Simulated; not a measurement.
# SrYSi4N7: from the listed structure to its properties

The task, for SrYSi4N7: find the equilibrium cell and compute bands, density of states and charges.

Program: an electronic-structure code. Level of theory: DFT LDA, scalar-relativistic, plane waves, PAW. These are calculated values, not measurements.

**Measured values to compare with.**

From “Lu-atom-ordered oxonitridoaluminosilicate Ba0.9Ce0.1LuAl0.2Si3.8N6.9O0.1”, 2020, pmc:7643228, for a powder of SrYSi4N7: lattice constant a 6.016 ± 0.0001 Å; lattice constant c 9.7894 ± 0.0001 Å.

The runs below are set against these values where they give the same quantity.

## Step 1: The starting structure

It takes space group P6_3mc (No. 186, hexagonal). Conventional cell: a = 5.997 Å, b = 5.997 Å, c = 9.659 Å, α = 90.00°, β = 90.00°, γ = 120.00°. Sr (site symmetry 3m) has 12 N at 2.89 to 3.07 Å in its first shell of neighbours. Around Y (site symmetry 3m) lie 6 N at 2.29 to 2.30 Å. Si (site symmetry m) is surrounded by 4 N at 1.69 to 1.94 Å. Around Si (site symmetry 3m) lie 4 N at 1.68 to 1.83 Å. N (site symmetry m) has 2 Si at 1.70 Å and 1 Y at 2.30 Å in its first shell of neighbours. N (site symmetry 3m) has 4 Si at 1.83 to 1.94 Å in its first shell of neighbours. N (site symmetry m) is surrounded by 2 Si at 1.68 to 1.69 Å and 1 Y at 2.29 Å.

Structure file:

```xyz
26
Lattice="5.9970 0.0000 0.0000 -2.9985 5.1936 0.0000 0.0000 0.0000 9.6590" Properties=species:S:1:pos:R:3 pbc="T T T"
Sr    0.0000    3.4624    3.5564
Sr    2.9985    1.7312    8.3859
Y     0.0000    3.4624    7.1254
Y     2.9985    1.7312    2.2959
Si    0.0000    1.8022    0.4530
Si    4.4363    0.9011    5.2825
Si    1.4378    4.2925    0.4530
Si    2.9985    3.3914    5.2825
Si   -1.4378    4.2925    0.4530
Si    1.5607    0.9011    5.2825
Si    0.0000    0.0000    3.0155
Si    0.0000    0.0000    7.8450
N    -1.3850    2.6627    0.9408
N     2.9985    0.1319    5.7703
N     1.3850    2.6627    0.9408
N     4.3835    2.5308    5.7703
N     0.0000    5.0616    0.9408
N     1.6135    2.5308    5.7703
N     0.0000    0.0000    1.1832
N     0.0000    0.0000    6.0127
N     2.9985    3.6168    3.6038
N    -1.6330    4.4052    8.4333
N     1.3655    0.7884    3.6038
N     0.0000    1.5768    8.4333
N     4.6315    0.7884    3.6038
N     1.6330    4.4052    8.4333
```

The structure comes from the Crystallography Open Database.

## Step 2: Quick check of gap, pressure and forces

input.yaml reads:

```yaml
crystal:
  lattice:
    - [5.997, 0.0, 0.0]
    - [-2.9985, 5.1935543465, 0.0]
    - [0.0, 0.0, 9.659]
  atoms:
    - { symbol: Sr, position: [0.3333333333, 0.6666666667, 0.3682] }
    - { symbol: Sr, position: [0.6666666667, 0.3333333333, 0.8682] }
    - { symbol: "Y", position: [0.3333333333, 0.6666666667, 0.7377] }
    - { symbol: "Y", position: [0.6666666667, 0.3333333333, 0.2377] }
    - { symbol: Si, position: [0.1735, 0.347, 0.0469] }
    - { symbol: Si, position: [0.8265, 0.1735, 0.5469] }
    - { symbol: Si, position: [0.653, 0.8265, 0.0469] }
    - { symbol: Si, position: [0.8265, 0.653, 0.5469] }
    - { symbol: Si, position: [0.1735, 0.8265, 0.0469] }
    - { symbol: Si, position: [0.347, 0.1735, 0.5469] }
    - { symbol: Si, position: [0.0, 0.0, 0.3122] }
    - { symbol: Si, position: [0.0, 0.0, 0.8122] }
    - { symbol: "N", position: [0.0254, 0.5127, 0.0974] }
    - { symbol: "N", position: [0.5127, 0.0254, 0.5974] }
    - { symbol: "N", position: [0.4873, 0.5127, 0.0974] }
    - { symbol: "N", position: [0.9746, 0.4873, 0.5974] }
    - { symbol: "N", position: [0.4873, 0.9746, 0.0974] }
    - { symbol: "N", position: [0.5127, 0.4873, 0.5974] }
    - { symbol: "N", position: [0.0, 0.0, 0.1225] }
    - { symbol: "N", position: [0.0, 0.0, 0.6225] }
    - { symbol: "N", position: [0.8482, 0.6964, 0.3731] }
    - { symbol: "N", position: [0.1518, 0.8482, 0.8731] }
    - { symbol: "N", position: [0.3036, 0.1518, 0.3731] }
    - { symbol: "N", position: [0.1518, 0.3036, 0.8731] }
    - { symbol: "N", position: [0.8482, 0.1518, 0.3731] }
    - { symbol: "N", position: [0.6964, 0.8482, 0.8731] }
basis:
  ecutwfc: 420
kpoints:
  mp_grid: { grid: [6, 6, 2] }
hamiltonian:
  xc: lda
scf:
  occupations: { method: gaussian, width: 0.1 }
output:
  forces: true
  stress: true
  eigenvalues: true
```

Command:

```
$ dft run input.yaml --threads 8 --pin off --max-ram 22528MiB --backend cpu --events-out ev --progress --plain --runs-dir out
```

The program printed, shortened:

```text
Warning: RAYON_NUM_THREADS=8 ignored (pool sized by the plan → 8); use --threads N
[...]
Pseudopotentials: kind: paw
Pseudopotential: Sr, paw, valence charge 10, recommended cutoff 420 eV (normal), Sr.paw
Pseudopotential: Y, paw, valence charge 11, recommended cutoff 420 eV (normal), Y.paw
Pseudopotential: Si, paw, valence charge 4, recommended cutoff 420 eV (normal), Si.paw
Pseudopotential: N, paw, valence charge 5, recommended cutoff 420 eV (normal), N.paw
Functional definition: SPW92
[...]
Crystal: 26 atoms, lattice volume = 300.837 Å³
Basis set: ecut = 420 eV, 5823 PW (Γ)
Bands: 98, of which v1, the nominal top of the filled ones, is band 72 counted from 1 (71 counted from 0)
Symmetry: 12 space group operations
Space group: P63mc (ITA 186), of the structure as read, at distance tolerance 6.7e-5 Å
k-points: 14 of 72
[...]
SCF iter   1: F=—  HF=-24520.725745 eV  |F-HF|=—  |Δ(HF+E_count)|=         —  Δρ=1.13e-2  dr2=4.19e-1  ethr=1.77e-3  ⟨swp⟩=11.1  Hψ=8142  notcnv=0  defer=11
[...]
SCF iter   7: F=-24520.602971 eV  HF=-24520.602971 eV  |F-HF|=4.00e-8  |Δ(HF+E_count)|=   4.01e-7  Δρ=5.09e-6  dr2=7.93e-8  ethr=6.94e-11  ⟨swp⟩=11.7  Hψ=6503  notcnv=0
[...]
SCF converged after 7 iterations
Free energy (F): -24520.602971 eV
[...]
E sigma→0 (E₀):  -24520.602971 eV
Fermi energy:    11.155906 eV
[...]
--- Forces (eV/Å), atoms counted from 1 ---
  atom   1  Sr     0.00000000    -0.00000000    -0.03526172
  atom   2  Sr    -0.00000000     0.00000000    -0.03526172
  atom   3  Y      0.00000000    -0.00000000    -0.07521976
  atom   4  Y      0.00000000    -0.00000000    -0.07521976
  atom   5  Si     0.00000000    -0.10348081    -0.04776493
  atom   6  Si     0.08961701    -0.05174040    -0.04776493
  atom   7  Si     0.08961701     0.05174040    -0.04776493
  atom   8  Si     0.00000000     0.10348081    -0.04776493
[...]
--- Stress (GPa, compression-positive) ---
       -0.857556       0.000000      -0.000000
        0.000000      -0.857556      -0.000000
       -0.000000      -0.000000       1.977941
  P = ⅓ Tr σ = 0.0876 GPa (0.876 kbar)
--- Band table (eV; the first three rows and the last of 14) ---
[...]
```

It took 6.8 s on 8 threads of Intel Xeon Platinum 8488C (Sapphire Rapids), shared host; peak memory 1.4 GiB.

From the probe: pressure 0.1 GPa, largest force 0.59 eV/Å, gap on this mesh 2.93 eV. By this gap the next run takes a mesh of 6×6×4 and a smearing of 0.02 eV.

## Step 3: The relaxation

input.yaml, as its differences from that of step 2:

```diff
@@ -35,3 +35,3 @@
 kpoints:
-  mp_grid: { grid: [6, 6, 2] }
+  mp_grid: { grid: [6, 6, 4] }
 hamiltonian:
@@ -39,3 +39,3 @@
 scf:
-  occupations: { method: gaussian, width: 0.1 }
+  occupations: { method: gaussian, width: 0.02 }
 output:
@@ -44 +44,6 @@
   eigenvalues: true
+relax:
+  adjacent_minimum: "off"
+  f_tol: 0.005
+  max_steps: 80
+  cell: { stress_tol: 0.05 }
```

Command:

```
$ dft run input.yaml --threads 8 --pin off --max-ram 22528MiB --backend cpu --events-out ev --progress --plain --runs-dir out
```

The program printed:

```text
Warning: RAYON_NUM_THREADS=8 ignored (pool sized by the plan → 8); use --threads N
Engine: dft, x86_64-unknown-linux-gnu
[... 6 set-up lines as earlier in the session ...]
  exchange = slater_x
  correlation = pw_c
Crystal: 26 atoms, lattice volume = 300.837 Å³
Basis set: ecut = 420 eV, 5823 PW (Γ)
Bands: 98, of which v1, the nominal top of the filled ones, is band 72 counted from 1 (71 counted from 0)
[... 2 set-up lines as earlier in the session ...]
k-points: 21 of 144 (time reversal used)
Non-local potential: Sr, projectors of the file, l = 0: 3, l = 1: 2, l = 2: 2
Non-local potential: Y, projectors of the file, l = 0: 3, l = 1: 2, l = 2: 2, l = 3: 1
Non-local potential: Si, projectors of the file, l = 0: 2, l = 1: 2, l = 2: 2
Non-local potential: N, projectors of the file, l = 0: 2, l = 1: 2, l = 2: 1
PAW form: soft (Blöchl's): semilocal exchange-correlation on the pseudo side does not see the compensation charge
PAW frozen core: Sr, regenerated for the run's functional, and the local potential with it (the file was generated under x = pbe(κ = 0.804, μ = 0.2195149727645171), c = pbe(β = 0.06672455060314922))
PAW frozen core: Y, regenerated for the run's functional, and the local potential with it (the file was generated under x = pbe(κ = 0.804, μ = 0.2195149727645171), c = pbe(β = 0.06672455060314922))
PAW frozen core: Si, regenerated for the run's functional, and the local potential with it (the file was generated under x = pbe(κ = 0.804, μ = 0.2195149727645171), c = pbe(β = 0.06672455060314922))
PAW frozen core: N, regenerated for the run's functional, and the local potential with it (the file was generated under x = pbe(κ = 0.804, μ = 0.2195149727645171), c = pbe(β = 0.06672455060314922))
PAW one-centre angular grid: Sr, 110 points (default); XC on 64 Gauss nodes
PAW one-centre angular grid: Y, 590 points (default); XC on 64 Gauss nodes
PAW one-centre angular grid: Si, 110 points (default); XC on 64 Gauss nodes
PAW one-centre angular grid: N, 110 points (default); XC on 64 Gauss nodes
Initial density: superposition of atomic densities (neutral atoms: chi_scale 0, normalization atom), corrected by the library's trained network
Initial wavefunctions: pseudopotential atomic-orbital guess
Functional: x = slater, c = lda
SCF iter   1: F=—  HF=-24520.728689 eV  |F-HF|=—  |Δ(HF+E_count)|=         —  Δρ=1.12e-2  dr2=4.19e-1  ethr=1.77e-3  ⟨swp⟩=8.2  Hψ=11218  notcnv=0  defer=122
preconditioner: auto → Resta (q_TF=auto, 2.413 Å⁻¹)  ε∞=4.1  [insulator: Δε(μ)=2.867 eV  Ē_g=14.186 eV  σ=0.020 eV  W_gap=1.00  n_scr=66 (ndim 8)  ℏωp=25.0 eV  f_vac=0.000  D(μ)=0.00/eV (n_scr^D=0)  ε∞_Penn≈4.1]
SCF iter   2: F=—  HF=-24520.613682 eV  |F-HF|=—  |Δ(HF+E_count)|=   1.15e-1  Δρ=3.74e-3  dr2=2.70e-2  ethr=2.91e-4  ⟨swp⟩=2.0  Hψ=3387  notcnv=0  defer=411
SCF iter   3: F=—  HF=-24520.606475 eV  |F-HF|=—  |Δ(HF+E_count)|=   7.21e-3  Δρ=1.72e-3  dr2=7.61e-3  ethr=1.87e-5  ⟨swp⟩=2.1  Hψ=1748  notcnv=0  defer=414
SCF iter   4: F=—  HF=-24520.603852 eV  |F-HF|=—  |Δ(HF+E_count)|=   2.62e-3  Δρ=2.57e-4  dr2=1.94e-4  ethr=5.29e-6  ⟨swp⟩=2.1  Hψ=2530  notcnv=0  defer=414
SCF iter   5: F=—  HF=-24520.603833 eV  |F-HF|=—  |Δ(HF+E_count)|=   1.90e-5  Δρ=1.67e-4  dr2=8.47e-5  ethr=1.34e-7  ⟨swp⟩=2.0  Hψ=2813  notcnv=0  defer=414
SCF iter   6: F=—  HF=-24520.604089 eV  |F-HF|=—  |Δ(HF+E_count)|=   2.56e-4  Δρ=2.16e-5  dr2=1.72e-6  ethr=5.88e-8  ⟨swp⟩=2.0  Hψ=2890  notcnv=0  defer=414
SCF iter   7: F=-24520.604088 eV  HF=-24520.604088 eV  |F-HF|=5.23e-8  |Δ(HF+E_count)|=   4.48e-7  Δρ=5.05e-6  dr2=8.67e-8  ethr=6.94e-11  ⟨swp⟩=12.7  Hψ=12980  notcnv=0
SCF 1 converged in 7 iterations: F = -24520.604088 eV  dr2 = 8.67e-8
relax step   1: F+E_penalty+E_count = -24520.60408829 eV  Δ(F+E_penalty+E_count) = +0.000e0 eV  max|allowed force component| = 4.787e-1 eV/Å  Δτ_max = 0.0000 Å  P = +0.086 GPa  Ω = 300.837 Å³  (7 SCF iters, dr2 threshold 1.00e-7 eV, accepted)
[... from here on, the SCF cycles and remarks between the steps are left out ...]
relax step   2: F+E_penalty+E_count = -24520.68721863 eV  Δ(F+E_penalty+E_count) = -8.313e-2 eV  max|allowed force component| = 3.046e-1 eV/Å  Δτ_max = 0.0301 Å  P = +1.215 GPa  Ω = 297.957 Å³  energy of the carried Pulay correction = +9.625e-3 eV  (6 SCF iters, dr2 threshold 2.60e-6 eV, accepted)
relax step   3: F+E_penalty+E_count = -24520.69692540 eV  Δ(F+E_penalty+E_count) = -9.707e-3 eV  max|allowed force component| = 1.642e-1 eV/Å  Δτ_max = 0.0509 Å  P = +0.737 GPa  Ω = 298.496 Å³  energy of the carried Pulay correction = +7.816e-3 eV  (6 SCF iters, dr2 threshold 2.60e-6 eV, accepted)
relax step   4: F+E_penalty+E_count = -24520.69955791 eV  Δ(F+E_penalty+E_count) = -2.633e-3 eV  max|allowed force component| = 8.127e-2 eV/Å  Δτ_max = 0.0164 Å  P = +0.121 GPa  Ω = 299.350 Å³  energy of the carried Pulay correction = +4.958e-3 eV  (5 SCF iters, dr2 threshold 1.70e-6 eV, accepted)
relax step   5: F+E_penalty+E_count = -24520.69956031 eV  Δ(F+E_penalty+E_count) = -2.404e-6 eV  max|allowed force component| = 5.333e-2 eV/Å  Δτ_max = 0.0028 Å  P = -0.016 GPa  Ω = 299.492 Å³  energy of the carried Pulay correction = +4.484e-3 eV  (4 SCF iters, dr2 threshold 4.13e-7 eV, accepted)
relax step   6: F+E_penalty+E_count = -24520.69979708 eV  Δ(F+E_penalty+E_count) = -2.368e-4 eV  max|allowed force component| = 1.856e-2 eV/Å  Δτ_max = 0.0032 Å  P = +0.003 GPa  Ω = 299.455 Å³  energy of the carried Pulay correction = +4.605e-3 eV  (4 SCF iters, dr2 threshold 1.78e-7 eV, accepted)
relax step   7: F+E_penalty+E_count = -24520.69985030 eV  Δ(F+E_penalty+E_count) = -5.322e-5 eV  max|allowed force component| = 3.470e-3 eV/Å  Δτ_max = 0.0013 Å  P = -0.001 GPa  Ω = 299.462 Å³  energy of the carried Pulay correction = +4.582e-3 eV  (5 SCF iters, dr2 threshold 2.15e-8 eV, accepted)
relax step   8: F+E_penalty+E_count = -24520.69587893 eV  Δ(F+E_penalty+E_count) = +3.971e-3 eV  max|allowed force component| = 3.087e-3 eV/Å  Δτ_max = 0.0000 Å  P = -0.021 GPa  Ω = 299.462 Å³  stress off target by 4.04e-2 GPa  SCF on the basis re-selected at this cell (its energy is not comparable with the rows above)  (5 SCF iters)
basis re-selected at this cell: Δ(F+E_penalty+E_count) = +3.971e-3 eV, ΔP = -0.020 GPa vs the last step (what re-selecting the basis moved, of the pressure what is left beyond the Pulay correction that the steps carried, after the strain that the cell walked since its last selection, with what the two solves' SCF thresholds leave and, on support functions, any second-order correction that the steps lacked; it is no measure of the basis error at this ecutwfc). The dense FFT grid was sized anew with the basis: this SCF ran on 40×40×72 points, the steps before it on 45×45×72, so part of this shift can come from that change (see relax.cell in the input reference). This SCF's stress stands 4.04e-2 GPa from its target on what of the cell is left free (relax.cell.stress_tol is 5.00e-2 GPa) and its largest allowed force component is 3.09e-3 eV/Å (relax.f_tol is 5.00e-3 eV/Å): within both
SCF converged after 5 iterations
Free energy (F): -24520.695879 eV
Harris-Foulkes:  -24520.695879 eV  (|F-HF|=7.28e-12)
Internal energy: -24520.695879 eV  (E = F + TS)
E sigma→0 (E₀):  -24520.695879 eV
Fermi energy:    11.221742 eV
--- Per-component energies (eV) ---
  E_band       = -55.364107
  E_kinetic    = 3348.516887
  E_local      = -5075.815092  (includes V_loc(G=0)·N_el)
  E_nonlocal   = 1381.177327
  E_hartree    = 1502.248644
  E_xc         = -1987.694942
  E_vxc        = -2201.566369  (∫ρ·V_xc dr)
  E_paw        = -16192.374491  (= ΣΔE_a)
  E_vpaw       = -512.175458  (= ΣTr[D̂ρ^β])
  E_aug_tail   = 0.001359  (compensation charges beyond the density's cutoff)
  E_ewald      = -7499.798275
  E_core_change = 3.042705  (= ΣΔE_core)
  E_smearing   = -0.000000  (= −TS)
  E_closure    = -0.000000  (closes the sum)
  Σ components = -24520.695879   (vs F -24520.695879, Δ=0.00e0)
--- Forces (eV/Å), atoms counted from 1 ---
  atom   1  Sr    -0.00000000    -0.00000000    -0.00036020
  atom   2  Sr     0.00000000     0.00000000    -0.00036020
  atom   3  Y     -0.00000000    -0.00000000    -0.00231878
  atom   4  Y      0.00000000     0.00000000    -0.00231878
  atom   5  Si    -0.00000000    -0.00068123    -0.00193072
  atom   6  Si     0.00058996    -0.00034062    -0.00193072
  atom   7  Si     0.00058996     0.00034062    -0.00193072
  atom   8  Si     0.00000000     0.00068123    -0.00193072
  atom   9  Si    -0.00058996     0.00034062    -0.00193072
  atom  10  Si    -0.00058996    -0.00034062    -0.00193072
  atom  11  Si     0.00000000    -0.00000000    -0.00195227
  atom  12  Si     0.00000000     0.00000000    -0.00195227
  atom  13  N      0.00039537     0.00022827     0.00038468
  atom  14  N     -0.00000000     0.00045654     0.00038468
  atom  15  N     -0.00039537     0.00022827     0.00038468
  atom  16  N     -0.00039537    -0.00022827     0.00038468
  atom  17  N     -0.00000000    -0.00045654     0.00038468
  atom  18  N      0.00039537    -0.00022827     0.00038468
  atom  19  N      0.00000000     0.00000000     0.00006473
  atom  20  N      0.00000000    -0.00000000     0.00006473
  atom  21  N     -0.00000000    -0.00308654     0.00306575
  atom  22  N      0.00267302    -0.00154327     0.00306575
  atom  23  N      0.00267302     0.00154327     0.00306575
  atom  24  N     -0.00000000     0.00308654     0.00306575
  atom  25  N     -0.00267302     0.00154327     0.00306575
  atom  26  N     -0.00267302    -0.00154327     0.00306575
  max |Σ_I F_I| component: 1.48e-5 eV/Å
--- Stress (GPa, compression-positive) ---
       -0.040412      -0.000000      -0.000000
        0.000000      -0.040412       0.000000
       -0.000000       0.000000       0.016562
  P = ⅓ Tr σ = -0.0214 GPa (-0.214 kbar)
--- Band table (eV; the first three rows and the last of 21) ---
  k-point 0: bands = ["-30.1620", "-30.1618", "-24.0370", "-24.0369", "-10.6540", "-10.5986", "-10.5986", "-10.5960", "-10.5878", "-10.5878", "-7.6832", "-7.2009", "-6.2164", "-6.2164", "-6.1804", "-6.1804", "-6.1725", "-6.1043", "-5.9404", "-5.2328", "-4.7710", "-4.7710", "-4.7159", "-4.6438", "-4.4368", "-4.4368", "-3.7743", "-3.7743", "-3.5460", "-3.5460", "1.0978", "1.0978", "1.2347", "1.6027", "1.6027", "2.0557", "3.8096", "4.2695", "4.2819", "4.2819", "4.7403", "4.8704", "5.0569", "5.0569", "5.5984", "5.6732", "5.7844", "6.0619", "6.0619", "6.3199", "6.3199", "6.4554", "6.6469", "6.6469", "6.7484", "6.7484", "7.2026", "7.2026", "7.3792", "7.5303", "7.5303", "8.2735", "8.2837", "8.2837", "8.7936", "8.7936", "8.9975", "8.9975", "9.1990", "9.1990", "9.3913", "9.6043", "12.7356", "12.7465", "12.7465", "13.1411", "13.1411", "13.2528", "14.0419", "14.3445", "14.3445", "14.4092", "14.7439", "14.7439", "15.0915", "15.2971", "15.5779", "15.5779", "15.5905", "15.9203", "15.9203", "16.1348", "16.2282", "16.2282", "16.9361", "16.9945", "17.0799", "17.0799"]
[... 3 lines left out ...]
--- Relaxed structure (7 steps of the walk, 7 accepted, 1 SCFs on fresh bases) ---
  F+E_penalty+E_count = -24520.69587893 eV   max|allowed force component| = 3.087e-3 eV/Å   (the final SCF, on the basis selected at the relaxed cell)
  cell:  # Å, volume = 299.4622 Å³
    - [5.959645487200164, -6.205468718302537e-33, -3.878347810994008e-34]
    - [-2.979822743600082, 5.161204389464629, 1.6524518502695194e-19]
    - [-1.214619951385965e-34, 3.073238741117008e-19, 9.735773386390228]
  atoms:
    - { symbol: Sr, position: [0.33333333333333337, 0.6666666666666669, 0.36832005816451835] }
    - { symbol: Sr, position: [0.6666666666666667, 0.33333333333333337, 0.8683200581645183] }
    - { symbol: Y, position: [0.33333333333333337, 0.6666666666666669, 0.7370684752000093] }
    - { symbol: Y, position: [0.6666666666666667, 0.33333333333333337, 0.23706847520000923] }
    - { symbol: Si, position: [0.1733295121710687, 0.3466590243421374, 0.046416227555493114] }
    - { symbol: Si, position: [0.8266704878289315, 0.1733295121710687, 0.5464162275554932] }
    - { symbol: Si, position: [0.6533409756578628, 0.8266704878289316, 0.046416227555493114] }
    - { symbol: Si, position: [0.8266704878289315, 0.6533409756578626, 0.5464162275554932] }
    - { symbol: Si, position: [0.17332951217106882, 0.8266704878289316, 0.046416227555493114] }
    - { symbol: Si, position: [0.34665902434213747, 0.1733295121710687, 0.5464162275554932] }
    - { symbol: Si, position: [-1.4041727019074116e-20, 1.850493346104709e-20, 0.31203194308983245] }
    - { symbol: Si, position: [-1.404172701907412e-20, 1.850493346104727e-20, 0.8120319430898326] }
    - { symbol: N, position: [0.021653737310016824, 0.5108268686550085, 0.09856760685221279] }
    - { symbol: N, position: [0.5108268686550085, 0.021653737310016834, 0.5985676068522129] }
    - { symbol: N, position: [0.48917313134499163, 0.5108268686550085, 0.09856760685221279] }
    - { symbol: N, position: [0.9783462626899833, 0.48917313134499174, 0.5985676068522129] }
    - { symbol: N, position: [0.48917313134499174, 0.9783462626899835, 0.09856760685221279] }
    - { symbol: N, position: [0.5108268686550086, 0.48917313134499174, 0.5985676068522129] }
    - { symbol: N, position: [-2.4490710655359536e-20, -2.3930338115239333e-21, 0.1217246790285341] }
    - { symbol: N, position: [-2.449071065536058e-20, -2.393033811525161e-21, 0.6217246790285343] }
    - { symbol: N, position: [0.8465338293094449, 0.6930676586188899, 0.3729011137646628] }
    - { symbol: N, position: [0.15346617069055518, 0.846533829309445, 0.8729011137646626] }
    - { symbol: N, position: [0.30693234138111025, 0.15346617069055518, 0.3729011137646628] }
    - { symbol: N, position: [0.15346617069055518, 0.30693234138111036, 0.8729011137646626] }
    - { symbol: N, position: [0.8465338293094447, 0.15346617069055518, 0.3729011137646628] }
    - { symbol: N, position: [0.6930676586188899, 0.846533829309445, 0.8729011137646626] }
```

Wall time 99 s (8 threads of Intel Xeon Platinum 8488C (Sapphire Rapids), shared host); peak memory 1.7 GiB.

Relaxation path:

```
step  E - E(step 1) (eV/cell)  largest force component (eV/Å)  pressure (GPa)  volume (Å³)
   1                   0.0000                          0.4787            0.09       300.84
   2                  -0.0831                          0.3046            1.22       297.96
   3                  -0.0928                          0.1642            0.74       298.50
   4                  -0.0955                          0.0813            0.12       299.35
   5                  -0.0955                          0.0533           -0.02       299.49
   6                  -0.0957                          0.0186            0.00       299.46
   7                  -0.0958                          0.0035            0.00       299.46
   8                  -0.0918                          0.0031           -0.02       299.46
```

Step 1 is the start. Step 8 repeats the geometry before it on a plane-wave basis chosen anew for that cell, so its energy need not be comparable with the rows above.

|  | before | after | change |
| --- | --- | --- | --- |
| a (Å) | 5.997 | 5.960 | -0.6 % |
| b (Å) | 5.997 | 5.960 | -0.6 % |
| c (Å) | 9.659 | 9.736 | +0.8 % |
| volume (Å³/atom) | 11.57 | 11.52 | -0.5 % |
| shortest distance (Å) | 1.683 | 1.691 | +0.5 % |
| space group (0.01 Å) | P6_3mc | P6_3mc | same |

Forces and stress were held to the start's 12 operations: a distortion of lower symmetry was not tested.

(Part 1 of 2 ends here.)
